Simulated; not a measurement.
# ClGeHO: a spread of methods and bases, part 2 of 2

Gaussian basis; the settings change from run to run.

### Step 7. B2GP-PLYP/cc-pVTZ-DK

Options: charge +1, multiplicity 2, atoms shaken by 0.03 Å, high accuracy.

Contents of in.yaml:

```yaml
crystal:
  periodic: [false, false, false]
  atoms:
    - {symbol: O, position_ang: [-0.849833, 0.603314, -0.471391]}
    - {symbol: Ge, position_ang: [-0.613757, -0.654734, 0.796775]}
    - {symbol: Cl, position_ang: [1.588907, -0.855163, 0.615715]}
    - {symbol: H, position_ang: [-0.067150, 0.841616, -0.936430]}
basis:
  gaussian: {orbitals: cc-pVTZ-DK}
total_charge: 1
magnetization: {spin_polarized: true, initial_magnetization: 1}
hamiltonian: {xc: {name: B2GP-PLYP}}
accuracy: high
output: {forces: true}
```

Started as:

```console
$ dft run in.yaml --threads 2 --pin off --events-out ev --progress --plain --max-ram 32768MiB --backend cpu
```

Log:

```text
Functional definition: B2GP-PLYP
  name "B2GP-PLYP"
  cite "Karton, Tarnopolsky, Lamère, Schatz & Martin, J. Phys. Chem. A 112, 12868 (2008) doi:10.1021/jp801805p"
  cite "Becke, Phys. Rev. A 38, 3098 (1988) doi:10.1103/PhysRevA.38.3098"
  cite "Lee, Yang & Parr, Phys. Rev. B 37, 785 (1988) doi:10.1103/PhysRevB.37.785"
  parameter a = 0.65
  parameter c = 0.36
  exchange = (1 - a)*b88_x + a*exact_x
  correlation = (1 - c)*lyp_c + c*(mp2_os + mp2_ss)
1906 factors; integrals over basis functions are off by at most 4.4e-9 eV
mean field evaluation 1: about -71691.5355 eV, gradient 5.3e1 eV
mean field evaluation 2: about -71691.6426 eV, gradient 5.3e1 eV
mean field evaluation 4: about -71700.9703 eV, gradient 1.5e1 eV
mean field evaluation 8: about -71702.2721 eV, gradient 6.9e-1 eV
mean field evaluation 16: about -71702.3048 eV, gradient 4.3e-2 eV
mean field evaluation 32: about -71702.3049 eV, gradient 1.3e-4 eV
mean field evaluation 64: about -71702.0849 eV, gradient 1.6e0 eV
mean field evaluation 96: about -71702.1810 eV, gradient 1.4e0 eV
mean field -71702.30492764 eV, -2635.0111045230 hartree, gradient 9.2e-8 eV, S^2 0.777732; 6 other end points of the search recorded, 0 dependent functions left out
15 core orbitals not correlated: weight in the atoms' cores, before any rotation towards them, 1.000 or more for the frozen orbitals, at most 0.000 for the correlated occupied ones
reference -71702.30494268 eV, -2635.0111050755 hartree; 14, 13 occupied and 92, 93 virtual orbitals, 1906 factors
second order -18.29778556 eV of doubles, -0.00000000 eV of singles
the calculation of the forces begins
Total energy: -71708.89214548 eV, -2635.2531803135 hartree
Relativity: scalar
Atom 0 at    -0.849833     0.603314    -0.471391 Å, force    -2.177473    -1.542962     2.133832 eV/Å
Atom 1 at    -0.613757    -0.654734     0.796775 Å, force     1.844352     1.690242    -2.092578 eV/Å
Atom 2 at     1.588907    -0.855163     0.615715 Å, force    -1.114458    -0.382634     0.592085 eV/Å
Atom 3 at    -0.067150     0.841616    -0.936430 Å, force     1.447578     0.235354    -0.633339 eV/Å
Dipole moment:    -0.186471    -0.111330     0.125748 e Å
```

Run time: 93 s. Hardware: 2 threads, shared host; peak memory 0.9 GiB.

Largest force 3.417 eV/Å, ⟨S²⟩ 0.778.

### Step 8. wB97X/cc-pVDZ

This run has a grid of angular degree 11.

Contents of in.yaml:

```yaml
crystal:
  periodic: [false, false, false]
  atoms:
    - {symbol: O, position_ang: [-0.860939, 0.576776, -0.473766]}
    - {symbol: Ge, position_ang: [-0.603889, -0.622276, 0.804729]}
    - {symbol: Cl, position_ang: [1.585416, -0.860249, 0.594325]}
    - {symbol: H, position_ang: [-0.064987, 0.845550, -0.945488]}
basis:
  gaussian: {orbitals: cc-pVDZ, final_grid: {core_spheres: 5, valence_spheres: 4, degree: 11}}
hamiltonian: {xc: {name: wB97X}}
output: {forces: true}
```

Launched as before.

Log:

```text
Functional definition: wB97X
  name "wB97X"
  cite "Chai & Head-Gordon, J. Chem. Phys. 128, 084106 (2008) doi:10.1063/1.2834918"
  cite "Becke, J. Chem. Phys. 107, 8554 (1997) doi:10.1063/1.475007"
  parameter omega = 0.3/bohr
  parameter cx = 0.157706
  parameter cx1 = 0.726479
  parameter cx2 = 1.04760
  parameter cx3 = -5.70635
  parameter cx4 = 13.2794
  parameter css1 = -4.33879
  parameter css2 = 18.2308
  parameter css3 = -31.7430
  parameter css4 = 17.2901
  parameter cos1 = 2.37031
  parameter cos2 = -11.3995
  parameter cos3 = 6.58405
  parameter cos4 = -3.78132
  # The coefficients of nought are those of the uniform gas.
  exchange = spin_sum(e_x_unif_sr(omega)*poly(b97_u_x, 1 - cx, cx1, cx2, cx3, cx4)) + cx*exact_x_sr(omega)
      + exact_x_lr(omega)
  correlation = spin_sum(e_c_pw_same_spin*poly(b97_u_same, 1, css1, css2, css3, css4))
      + integral(e_c_pw_opposite_spin*poly(b97_u_opposite, 1, cos1, cos2, cos3, cos4))
696 factors; integrals over basis functions are off by at most 1.0e-3 eV
165 factors; integrals over basis functions are off by at most 1.7e-5 eV
mean field evaluation 1: about -71101.5811 eV, gradient 4.7e1 eV
mean field evaluation 2: about -71098.1037 eV, gradient 6.6e1 eV
mean field evaluation 4: about -71105.8861 eV, gradient 1.5e0 eV
mean field evaluation 8: about -71105.9042 eV, gradient 1.1e-1 eV
mean field evaluation 16: about -71105.9042 eV, gradient 2.5e-5 eV
mean field -71105.90423526 eV, -2613.0937833327 hartree, gradient 2.5e-5 eV, S^2 0.000000; 0 other end points of the search recorded, 0 dependent functions left out
the calculation of the forces begins
reference -71105.90420707 eV, -2613.0937822968 hartree; 29, 29 occupied and 35, 35 virtual orbitals, 696 factors
Total energy: -71105.90420707 eV, -2613.0937822968 hartree
Atom 0 at    -0.860939     0.576776    -0.473766 Å, force    -0.205726     0.110183    -0.077978 eV/Å
Atom 1 at    -0.603889    -0.622276     0.804729 Å, force    -0.267902    -0.217504     0.300177 eV/Å
Atom 2 at     1.585416    -0.860249     0.594325 Å, force     0.263208    -0.018156    -0.036926 eV/Å
Atom 3 at    -0.064987     0.845550    -0.945488 Å, force     0.210421     0.125477    -0.185273 eV/Å
Dipole moment:    -0.203345     0.044352    -0.005164 e Å
```

It took 2.2 s on 2 threads, shared host.

Largest force 0.457 eV/Å, dipole 1.00 D.

### Step 9. PBE-QIDH/def2-SVPD

in.yaml: that of step 8 with these lines changed.

```diff
@@ -8,4 +8,4 @@
 basis:
-  gaussian: {orbitals: cc-pVDZ, final_grid: {core_spheres: 5, valence_spheres: 4, degree: 11}}
-hamiltonian: {xc: {name: wB97X}}
+  gaussian: {orbitals: def2-SVPD}
+hamiltonian: {xc: {name: PBE-QIDH}}
 output: {forces: true}
```

The command is unchanged.

Log:

```text
Functional definition: PBE-QIDH
  name "PBE-QIDH"
  cite "Brémond, Sancho-García, Pérez-Jiménez & Adamo, J. Chem. Phys. 141, 031101 (2014) doi:10.1063/1.4890314"
  cite "Perdew, Burke & Ernzerhof, Phys. Rev. Lett. 77, 3865 (1996) doi:10.1103/PhysRevLett.77.3865"
  parameter a = 3^(-1/3)
  parameter c = 1/3
  exchange = (1 - a)*pbe_x + a*exact_x
  correlation = (1 - c)*pbe_c + c*(mp2_os + mp2_ss)
911 factors; integrals over basis functions are off by at most 9.9e-4 eV
mean field evaluation 1: about -71058.5486 eV, gradient 4.2e1 eV
mean field evaluation 2: about -71058.5778 eV, gradient 4.2e1 eV
mean field evaluation 4: about -71062.0500 eV, gradient 3.5e0 eV
mean field evaluation 8: about -71062.0878 eV, gradient 1.1e-1 eV
mean field evaluation 16: about -71062.0879 eV, gradient 2.6e-5 eV
mean field -71062.08789853 eV, -2611.4835626576 hartree, gradient 5.4e-6 eV, S^2 0.000000; 0 other end points of the search recorded, 0 dependent functions left out
15 core orbitals not correlated: weight in the atoms' cores, before any rotation towards them, 1.000 or more for the frozen orbitals, at most 0.000 for the correlated occupied ones
reference -71062.08791084 eV, -2611.4835631100 hartree; 14, 14 occupied and 67, 67 virtual orbitals, 911 factors
second order -17.22569848 eV of doubles, -0.00000000 eV of singles
the calculation of the forces begins
Total energy: -71067.82981033 eV, -2611.6945740243 hartree
Atom 0 at    -0.860939     0.576776    -0.473766 Å, force     0.145815     0.020035    -0.053779 eV/Å
Atom 1 at    -0.603889    -0.622276     0.804729 Å, force    -0.235335    -0.060171     0.117953 eV/Å
Atom 2 at     1.585416    -0.860249     0.594325 Å, force     0.162723     0.007384    -0.043492 eV/Å
Atom 3 at    -0.064987     0.845550    -0.945488 Å, force    -0.073203     0.032752    -0.020682 eV/Å
Dipole moment:    -0.168424     0.006834     0.029000 e Å
```

It took 9 s on 2 threads, shared host.

Largest force 0.270 eV/Å, dipole 0.82 D.

### Step 10. r2SCAN50/def2-TZVP

Options: atoms shaken by 0.08 Å, D3(BJ) dispersion.

Contents of in.yaml:

```yaml
crystal:
  periodic: [false, false, false]
  atoms:
    - {symbol: O, position_ang: [-1.054693, 0.570880, -0.460556]}
    - {symbol: Ge, position_ang: [-0.511790, -0.591703, 0.810358]}
    - {symbol: Cl, position_ang: [1.619199, -0.778232, 0.432175]}
    - {symbol: H, position_ang: [-0.018139, 0.721842, -0.926428]}
basis:
  gaussian: {orbitals: def2-TZVP}
hamiltonian: {xc: {name: r2SCAN50}, dispersion: d3bj}
```

Launched as before.

Log:

```text
Warning: the engine holds no damping parameters fitted to this dispersion correction and functional, so the run takes those fitted to r2scan50 beside the three-body term, which d3bj leaves out (hamiltonian.dispersion, under Limitations)
Functional definition: r2SCAN50
  name "r2SCAN50"
  cite "Bursch, Neugebauer, Ehlert & Grimme, J. Chem. Phys. 156, 134105 (2022) doi:10.1063/5.0086040"
  cite "Furness, Kaplan, Ning, Perdew & Sun, J. Phys. Chem. Lett. 11, 8208 (2020) doi:10.1021/acs.jpclett.0c02405"
  cite "Furness, Kaplan, Ning, Perdew & Sun, J. Phys. Chem. Lett. 11, 9248 (2020) doi:10.1021/acs.jpclett.0c03077"
  parent r2scan
  parameter a = 0.5
  parameter k0 = 0.174
  parameter k1 = 0.065
  parameter a1 = 4.9479
  exchange = (1 - a)*r2scan_x(k0 = k0, k1 = k1, a1 = a1) + a*exact_x
  correlation = r2scan_c
970 factors; their error is unknown
mean field evaluation 1: about -71097.9080 eV, gradient 4.7e1 eV
mean field evaluation 2: about -71089.2849 eV, gradient 8.1e1 eV
mean field evaluation 4: about -71101.9298 eV, gradient 2.7e0 eV
mean field evaluation 8: about -71102.5887 eV, gradient 2.9e-1 eV
mean field evaluation 16: about -71102.5888 eV, gradient 2.8e-5 eV
mean field -71102.58880334 eV, -2612.9719434572 hartree, gradient 2.8e-5 eV, S^2 0.000000; 0 other end points of the search recorded, 0 dependent functions left out
reference -71102.58880780 eV, -2612.9719436209 hartree; 29, 29 occupied and 93, 93 virtual orbitals, 970 factors
Total energy: -71102.61719200 eV, -2612.9729867210 hartree
```

Run time: 5.5 s. Hardware: 2 threads, shared host.

### Step 11. The runs in one table

| level | charge | multiplicity | geometry | functions | energy (eV) | time |
| --- | --- | --- | --- | --- | --- | --- |
| LC-wPBE/6-31G | 0 | 1 | relaxed | 53 | -71082.110 | 2.8 s |
| B2PLYP/6-31G | 0 | 1 | scaled | 53 | -71077.057 | 5.5 s |
| LC-wPBE/aug-cc-pVTZ | 0 | 1 | relaxed | 178 | -71096.356 | 7 s |
| SPW92/def2-SVPD | 0 | 1 | relaxed, point charge | 96 | -71454.524 | 2.1 s |
| wB97X-V/ANO-RCC-VTZP | 0 | 1 | shaken | 121 | -71732.678 | 19 s |
| B2GP-PLYP/cc-pVTZ-DK | 1 | 2 | shaken | 121 | -71708.892 | 93 s |
| wB97X/cc-pVDZ | 0 | 1 | relaxed | 64 | -71105.904 | 2.2 s |
| PBE-QIDH/def2-SVPD | 0 | 1 | relaxed | 96 | -71067.830 | 9 s |
| r2SCAN50/def2-TZVP | 0 | 1 | shaken | 122 | -71102.617 | 5.5 s |

### Step 12. Summary of results

The summary covers parts 1 to 2.

| quantity | value |
| --- | --- |
| runs | 9 |
| quickest | SPW92/def2-SVPD, 2.1 s |
| slowest | B2GP-PLYP/cc-pVTZ-DK, 93 s |
| spread of total energies, same state and geometry | 38.1 eV |
| dipole, same state and geometry | 0.82 to 1.29 D |

In words: B2GP-PLYP/cc-pVTZ-DK took 44 times as long as SPW92/def2-SVPD. The jobs differ in tasks and options as well as level. The totals spread over 38 eV; they can't be compared across methods or bases. At the PBE0-D4/def2-TZVP geometry and in the same state, runs without warnings or point charges leave forces up to 1.62 eV/Å (LC-wPBE/6-31G), against 20.1 eV/Å where the atoms were moved. At that geometry and state the dipole changes by 58 % between the lowest and highest value.
